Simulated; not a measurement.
# Rb2ScTlCl6: normal modes

Aim: for Rb2ScTlCl6, relax the cell and get the zone-centre phonons.

Program: an electronic-structure code. Level of theory: DFT PBEsol, scalar-relativistic, plane waves, PAW. These are calculated values, not measurements.

## 1. The starting structure

It takes space group Fm-3m (No. 225, cubic). The conventional cell has a = 11.121 Å, b = 11.121 Å, c = 11.121 Å, α = 90.00°, β = 90.00°, γ = 90.00°. Rb (site symmetry -43m) is surrounded by 12 Cl at 3.94 Å. Around Sc (site symmetry m-3m) lie 6 Cl at 2.50 Å. Around Tl (site symmetry m-3m) lie 6 Cl at 3.06 Å. Cl (site symmetry 4mm) is surrounded by 1 Sc at 2.50 Å and 1 Tl at 3.06 Å.

Structure file:

```
CELL_PARAMETERS angstrom
0.00000 5.56058 5.56058
5.56058 0.00000 5.56058
5.56058 5.56058 0.00000
ATOMIC_POSITIONS crystal
Rb 0.75000 0.75000 0.75000
Rb 0.25000 0.25000 0.25000
Sc 0.00000 0.00000 0.00000
Tl 0.50000 0.50000 0.50000
Cl 0.77531 0.22469 0.22469
Cl 0.22469 0.22469 0.77531
Cl 0.22469 0.77531 0.77531
Cl 0.22469 0.77531 0.22469
Cl 0.77531 0.22469 0.77531
Cl 0.77531 0.77531 0.22469
```

The structure comes from the Materials Project (structure only).

## 2. Quick check of gap, pressure and forces

input.yaml

```yaml
crystal:
  lattice:
    - [0.0, 5.560581, 5.560581]
    - [5.560581, 0.0, 5.560581]
    - [5.560581, 5.560581, 0.0]
  atoms:
    - { symbol: Rb, position: [0.75, 0.75, 0.75] }
    - { symbol: Rb, position: [0.25, 0.25, 0.25] }
    - { symbol: Sc, position: [0.0, 0.0, 0.0] }
    - { symbol: Tl, position: [0.5, 0.5, 0.5] }
    - { symbol: Cl, position: [0.775306, 0.224694, 0.224694] }
    - { symbol: Cl, position: [0.224694, 0.224694, 0.775306] }
    - { symbol: Cl, position: [0.224694, 0.775306, 0.775306] }
    - { symbol: Cl, position: [0.224694, 0.775306, 0.224694] }
    - { symbol: Cl, position: [0.775306, 0.224694, 0.775306] }
    - { symbol: Cl, position: [0.775306, 0.775306, 0.224694] }
basis:
  ecutwfc: 420
kpoints:
  mp_grid: { grid: [4, 4, 4] }
hamiltonian:
  xc: pbesol
scf:
  occupations: { method: gaussian, width: 0.1 }
output:
  forces: true
  stress: true
  eigenvalues: true
```

Started as:

```
> dft run input.yaml --threads 2 --pin off --max-ram 5120MiB --backend cpu --events-out ev --progress --plain --runs-dir out
```

The log of the run (excerpt; [...] marks lines left out):

```text
Warning: RAYON_NUM_THREADS=2 ignored (pool sized by the plan → 2); use --threads N
[...]
Pseudopotentials: kind: paw
Pseudopotential: Rb, paw, valence charge 9, recommended cutoff 420 eV (normal), Rb.paw
Pseudopotential: Sc, paw, valence charge 11, recommended cutoff 420 eV (normal), Sc.paw
Pseudopotential: Tl, paw, valence charge 13, recommended cutoff 420 eV (normal), Tl.paw
Pseudopotential: Cl, paw, valence charge 7, recommended cutoff 420 eV (normal), Cl.paw
Functional definition: PBEsol
[...]
Crystal: 10 atoms, lattice volume = 343.867 Å³
Basis set: ecut = 420 eV, 6735 PW (Γ), exchange–correlation on 108×108×108 points (8 copies of the dense FFT grid, shifted against one another)
[...]
E sigma→0 (E₀):  -26224.070730 eV
Fermi energy:    3.413607 eV
[...]
--- Forces (eV/Å), atoms counted from 1 ---
  atom   1  Rb     0.00000000    -0.00000000     0.00000000
  atom   2  Rb     0.00000000     0.00000000     0.00000000
  atom   3  Sc    -0.00000000    -0.00000000    -0.00000000
  atom   4  Tl     0.00000000    -0.00000000    -0.00000000
  atom   5  Cl    -0.11741295    -0.00000000    -0.00000000
  atom   6  Cl    -0.00000000     0.00000000    -0.11741295
  atom   7  Cl     0.11741295     0.00000000    -0.00000000
  atom   8  Cl     0.00000000    -0.11741295     0.00000000
[...]
--- Stress (GPa, compression-positive) ---
       -1.282620       0.000000       0.000000
        0.000000      -1.282620      -0.000000
       -0.000000       0.000000      -1.282620
  P = ⅓ Tr σ = -1.2826 GPa (-12.826 kbar)
--- Band table (eV; the first three rows and the last of 8) ---
[...]
```

Wall time 3.8 s (2 threads of Intel Xeon Platinum 8488C (Sapphire Rapids), shared host); peak memory 0.73 GiB.

From the probe: pressure -1.3 GPa, largest force 0.12 eV/Å, gap on this mesh 3.40 eV.

(Continued in part 2 of 3.)
